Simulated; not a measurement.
# CeHfO4: one candidate of a structure search, part 2 of 2

The task: take a trial cell of CeHfO4 to zero force and stress.

DFT PBE, scalar-relativistic, plane waves, PAW. The steps go on from the part before.

**4. Coarse relaxation, continued**

The end of the coarse run is made exact in the group found at a tolerance of 0.06 Å and reduced to its primitive cell.

File input.yaml:

```yaml
crystal:
  lattice:
    - [3.7275930969, 0.0, 0.0]
    - [0.0, 3.7275930969, 0.0]
    - [0.0, 0.0, 5.3584315699]
  atoms:
    - { symbol: Ce, position: [0.0, 0.0, 0.0] }
    - { symbol: Hf, position: [0.5, 0.5, 0.5] }
    - { symbol: O, position: [0.0, 0.5, 0.7022563398] }
    - { symbol: O, position: [0.5, 0.0, 0.7677799233] }
    - { symbol: O, position: [0.5, 0.0, 0.2977436602] }
    - { symbol: O, position: [0.0, 0.5, 0.2322200767] }
basis:
  ecutwfc: 420
kpoints:
  mp_grid: { grid: [6, 6, 4] }
hamiltonian:
  xc: pbe
scf:
  occupations: { method: gaussian, width: 0.1 }
  lower_state_search: "off"
output:
  forces: true
  stress: true
  eigenvalues: true
relax:
  adjacent_minimum: "off"
  f_tol: 0.04
  max_steps: 70
  cell: { stress_tol: 0.4 }
```

Started as:

```bash
$ dft run input.yaml --threads 1 --pin off --max-ram 2560MiB --backend cpu --events-out ev --progress --plain --runs-dir out
```

Output (excerpt; [...] marks lines left out):

```text
Warning: RAYON_NUM_THREADS=1 ignored (pool sized by the plan → 1); use --threads N
band count auto-derived: 41 (N_el = 62.0; filled up to band 31; 38 by the electrons, moments and atoms)
[...]
Pseudopotentials: kind: paw
Pseudopotential: Ce, paw, valence charge 12, recommended cutoff 420 eV (normal), Ce.paw
Pseudopotential: Hf, paw, valence charge 26, recommended cutoff 420 eV (normal), Hf.paw
Pseudopotential: O, paw, valence charge 6, recommended cutoff 420 eV (normal), O.paw
Functional definition: PBE
[...]
Crystal: 6 atoms, lattice volume = 74.455 Å³
Basis set: ecut = 420 eV, 1449 PW (Γ), exchange–correlation on 50×50×72 points (8 copies of the dense FFT grid, shifted against one another)
Bands: 41, of which v1, the nominal top of the filled ones, is band 31 counted from 1 (30 counted from 0)
Symmetry: 8 space group operations
[...]
--- Stress (GPa, compression-positive) ---
       -0.000313       0.000000       0.000000
        0.000000      -0.000313       0.000000
        0.000000       0.000000       0.005800
  P = ⅓ Tr σ = 0.0017 GPa (0.017 kbar)
--- Band table (eV; the first three rows and the last of 30) ---
[...]
--- Relaxed structure (1 steps of the walk, 1 accepted, 1 SCFs on fresh bases) ---
  F+E_penalty+E_count = -24576.94163964 eV   max|allowed force component| = 2.984e-3 eV/Å   (the final SCF, on the basis selected at the relaxed cell)
  cell:  # Å, volume = 74.4551 Å³
    - [3.7275930969, 0.0, 0.0]
    - [0.0, 3.7275930969, 0.0]
    - [0.0, 0.0, 5.3584315699]
  atoms:
    - { symbol: Ce, position: [0.0, 0.0, 0.0] }
    - { symbol: Hf, position: [0.49999999999999994, 0.49999999999999994, 0.5] }
    - { symbol: O, position: [0.0, 0.49999999999999994, 0.7022563398] }
    - { symbol: O, position: [0.49999999999999994, 0.0, 0.7677799233] }
    - { symbol: O, position: [0.49999999999999994, 0.0, 0.2977436602] }
    - { symbol: O, position: [0.0, 0.49999999999999994, 0.2322200767] }
```

Run time: 8.7 s. Hardware: 1 thread of Intel Xeon 6975P-C (Granite Rapids), shared host; peak memory 0.41 GiB.

Relaxation path:

```csv
step,E - E(step 1) (eV/cell),largest force component (eV/Å),pressure (GPa),volume (Å³)
1,0.0000,0.0030,0.00,74.46
2,0.0000,0.0030,0.00,74.46
```

Step 1 is the start. Step 2 repeats the geometry before it on a plane-wave basis chosen anew for that cell, so its energy need not be comparable with the rows above.

|  | before | after | change |
| --- | --- | --- | --- |
| a (Å) | 3.728 | 3.728 | 0.0 % |
| b (Å) | 3.728 | 3.728 | 0.0 % |
| c (Å) | 5.358 | 5.358 | 0.0 % |
| volume (Å³/atom) | 12.41 | 12.41 | 0.0 % |
| shortest distance (Å) | 2.156 | 2.156 | 0.0 % |
| space group (0.01 Å) | P-4m2 | P-4m2 | same |

Forces and stress were held to the start's 8 operations: a distortion of lower symmetry was not tested.

**5. Full relaxation**

The end of the coarse run is made exact in the group found at a tolerance of 0.06 Å and reduced to its primitive cell.

Changes to input.yaml since step 4:

```diff
@@ -15,3 +15,3 @@
 kpoints:
-  mp_grid: { grid: [6, 6, 4] }
+  mp_grid: { grid: [8, 8, 6] }
 hamiltonian:
@@ -19,4 +19,3 @@
 scf:
-  occupations: { method: gaussian, width: 0.1 }
-  lower_state_search: "off"
+  occupations: { method: gaussian, width: 0.02 }
 output:
@@ -25,6 +24,10 @@
   eigenvalues: true
+  write_density: true
+  write_potential: true
+  elf: true
+  volumetric_format: npy
 relax:
   adjacent_minimum: "off"
-  f_tol: 0.04
-  max_steps: 70
-  cell: { stress_tol: 0.4 }
+  f_tol: 0.01
+  max_steps: 80
+  cell: { stress_tol: 0.05 }
```

Started as:

```bash
$ dft run input.yaml --threads 1 --pin off --max-ram 2560MiB --backend cpu --events-out ev --progress --plain --runs-dir out
```

Output (excerpt; [...] marks lines left out):

```text
Warning: RAYON_NUM_THREADS=1 ignored (pool sized by the plan → 1); use --threads N
band count auto-derived: 41 (N_el = 62.0; filled up to band 31; 38 by the electrons, moments and atoms)
[...]
[... 5 set-up lines as earlier in the session ...]
[...]
Crystal: 6 atoms, lattice volume = 74.455 Å³
Basis set: ecut = 420 eV, 1449 PW (Γ), exchange–correlation on 50×50×72 points (8 copies of the dense FFT grid, shifted against one another)
Bands: 41, of which v1, the nominal top of the filled ones, is band 31 counted from 1 (30 counted from 0)
[... 1 set-up line as earlier in the session ...]
[...]
--- Stress (GPa, compression-positive) ---
       -0.000837       0.000000       0.000000
        0.000000      -0.000837       0.000000
        0.000000       0.000000       0.005788
  P = ⅓ Tr σ = 0.0014 GPa (0.014 kbar)
--- Band table (eV; the first three rows and the last of 60) ---
[...]
--- Relaxed structure (1 steps of the walk, 1 accepted, 1 SCFs on fresh bases) ---
  F+E_penalty+E_count = -24576.94182914 eV   max|allowed force component| = 2.943e-3 eV/Å   (the final SCF, on the basis selected at the relaxed cell)
  cell:  # Å, volume = 74.4551 Å³
    - [3.7275930969, 0.0, 0.0]
    - [0.0, 3.7275930969, 0.0]
    - [0.0, 0.0, 5.3584315699]
  atoms:
    - { symbol: Ce, position: [0.0, 0.0, 0.0] }
    - { symbol: Hf, position: [0.49999999999999994, 0.49999999999999994, 0.5] }
    - { symbol: O, position: [0.0, 0.49999999999999994, 0.7022563398] }
    - { symbol: O, position: [0.49999999999999994, 0.0, 0.7677799233] }
    - { symbol: O, position: [0.49999999999999994, 0.0, 0.2977436602] }
    - { symbol: O, position: [0.0, 0.49999999999999994, 0.2322200767] }
```

Run time: 19 s. Hardware: 1 thread of Intel Xeon 6975P-C (Granite Rapids), shared host; peak memory 0.48 GiB.

Step by step:

```
step  E - E(step 1) (eV/cell)  largest force component (eV/Å)  pressure (GPa)  volume (Å³)
   1                   0.0000                          0.0029            0.00        74.46
   2                   0.0000                          0.0029            0.00        74.46
```

Step 1 is the start. Step 2 repeats the geometry before it on a plane-wave basis chosen anew for that cell, so its energy need not be comparable with the rows above.

|  | before | after | change |
| --- | --- | --- | --- |
| a (Å) | 3.728 | 3.728 | 0.0 % |
| b (Å) | 3.728 | 3.728 | 0.0 % |
| c (Å) | 5.358 | 5.358 | 0.0 % |
| volume (Å³/atom) | 12.41 | 12.41 | 0.0 % |
| shortest distance (Å) | 2.156 | 2.156 | 0.0 % |
| space group (0.01 Å) | P-4m2 | P-4m2 | same |

Forces and stress were held to the start's 8 operations: a distortion of lower symmetry was not tested.

Density in a lattice plane of the grid's cell (edges 3.73 and 5.36 Å, at 0.000 of the third edge), which holds Ce and O.

Values in e/Å³, 12 rows by 8 columns:
```
 1.54  2.24  0.86  0.58  0.85  0.58  0.86  2.24
 1.38  0.87  0.59  2.24  4.94  2.24  0.59  0.87
 0.18  0.17  0.47  3.32  7.17  3.32  0.47  0.17
 0.04  0.06  0.23  1.10  2.42  1.10  0.23  0.06
 0.02  0.03  0.09  0.24  0.36  0.24  0.09  0.03
 0.02  0.03  0.08  0.19  0.28  0.19  0.08  0.03
 0.02  0.05  0.19  0.82  1.67  0.82  0.19  0.05
 0.04  0.08  0.40  3.00  6.72  3.00  0.40  0.08
 0.18  0.18  0.43  2.68  6.03  2.68  0.43  0.18
 1.38  0.88  0.41  0.72  1.29  0.72  0.41  0.88
 1.54  2.33  0.79  0.23  0.22  0.23  0.79  2.33
-5.23  1.59  1.12  0.22  0.17  0.22  1.12  1.59
```
Columns run along the first of these edges and rows up along the second, over one cell in 8 and 12 even steps from the bottom left corner. Atoms in the plane (fractional): Ce at (0.00, 0.00), O at (0.50, 0.77), O at (0.50, 0.30).

ELF in the same plane.

Ten even steps from ' ' (0.00) to '@' (0.89):
```
::++%%@@**::::==++==::::**@@%%++
@@@@@@##==--**%%%%%%**--==##@@@@
@@@@%%==--**@@%%%%%%@@**--==%%@@
##**--::==%%%%**++**%%%%==::--**
......::++%%%%**==**%%%%++::....
      ::++%%@@%%##%%@@%%++::    
      ..==##%%%%%%%%%%##==..    
        ..--==++++++==--..      
            ..........          
        ....::::::::::....      
      ..--++**######**++--..    
      --++##%%%%%%%%%%##++--    
    ..--**%%%%##**##%%%%**--..  
      --**@@%%++--++%%@@**--    
........++%%@@##**##@@%%++......
##**==::::**%%@@@@@@%%**::::==**
@@@@@@**::::++%%%%%%++::::**@@@@
@@@@@@@@++::::--==--::::++@@@@@@
::++@@@@##--    ..    --##@@@@++
  ..##@@%%--..........--%%@@##..
```
Columns run along the first of these edges and rows up along the second, over one cell in 16 and 20 even steps from the bottom left corner. Atoms in the plane (fractional): Ce at (0.00, 0.00), O at (0.50, 0.77), O at (0.50, 0.30).

Both are smooth fields of the valence electrons: close to the nuclei they are not physical.

Maxima of ELF outside the ion cores: 0.83 in the shell around O, 0.6 Å from O.

**6. Outcome**

This closing draws on all 2 parts. Changes of volume or cell count from the first structure of part 1.

```
                              quantity                                                                      value
symmetry at the end (tolerance 0.02 Å)                                                space group P-4m2 (No. 115)
                     conventional cell  a = 3.728 Å, b = 3.728 Å, c = 5.358 Å, α = 90.00°, β = 90.00°, γ = 90.00°
                                volume                                                              12.41 Å³/atom
                       gap on the mesh                                                                    2.04 eV
```

What this shows: The space group P-4m2 (No. 115) is kept, and the volume per atom shrinks by 14.0 % from the first guess. No finished test with a distortion of lower symmetry is shown, so the end may be a saddle point. These runs have no spin-orbit coupling; with Ce, Hf it would split and shift bands. Where the f shell of Ce or Yb is open, it has no Hubbard U here, which places its levels poorly.
